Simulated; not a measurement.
input.yaml

```yaml
crystal:
  lattice:
    - [6.02455, 0.0, 0.0]
    - [3.012275, 5.217413, 0.0]
    - [0.0, 0.0, 19.304146]
  atoms:
    - { symbol: Cu, position: [0.0, 0.0, 0.1473587] }
    - { symbol: Cu, position: [1.0, 0.5, 0.1473587] }
    - { symbol: Cu, position: [0.5, 0.5, 0.1473587] }
    - { symbol: Cu, position: [0.5, 0.0, 0.1473587] }
    - { symbol: O, position: [0.0, 0.0, 0.0518023] }
    - { symbol: O, position: [0.3333333, 0.3333333, 0.1155066] }
    - { symbol: Cu, position: [0.6666667, 0.6666667, 0.2747672] }
    - { symbol: Cu, position: [0.6666667, 0.1666667, 0.2747672] }
    - { symbol: Cu, position: [0.1666667, 0.1666667, 0.2747672] }
    - { symbol: Cu, position: [0.1666667, 0.6666667, 0.2747672] }
    - { symbol: O, position: [0.6666667, 0.6666667, 0.1792108] }
    - { symbol: O, position: [0.0, 0.0, 0.2429151] }
    - { symbol: W, position: [0.772743, 0.2648985, 0.4995894] }
    - { symbol: F, position: [0.772743, 0.2648985, 0.4047911] }
    - { symbol: F, position: [1.1166978, 0.0334255, 0.4995894] }
    - { symbol: F, position: [0.8414426, 0.5284223, 0.4995894] }
    - { symbol: F, position: [0.4287882, 0.4963715, 0.4995894] }
    - { symbol: F, position: [0.7040433, 0.0013747, 0.4995894] }
    - { symbol: F, position: [0.772743, 0.2648985, 0.5943877] }
basis:
  ecutwfc: 420.0
kpoints:
  mp_grid: { grid: [2, 2, 1] }
hamiltonian:
  xc: pbe
  pseudopotentials: { kind: paw, paw: { folder: soft_1 } }
scf:
  occupations: { method: fermi_dirac, width: 0.05 }
  lower_state_search: "off"
relax:
  f_tol: 0.08
  max_steps: 25
  adjacent_minimum: "off"
  constraints: [{ sites: [4] }]
output:
  write_density: true
  write_potential: true
  elf: true
  volumetric_format: npy
```

Run as:

```bash
$ dft run input.yaml --threads 2 --pin off --max-ram 5120MiB --backend cpu --events-out ev --progress --plain --runs-dir out
```

Hardware: 2 threads of Arm Neoverse V2, on a shared host.

Roughly how long does this run take, and how much memory?

5.8 min, with a peak of 1.3 GiB, for 24 ionic steps.
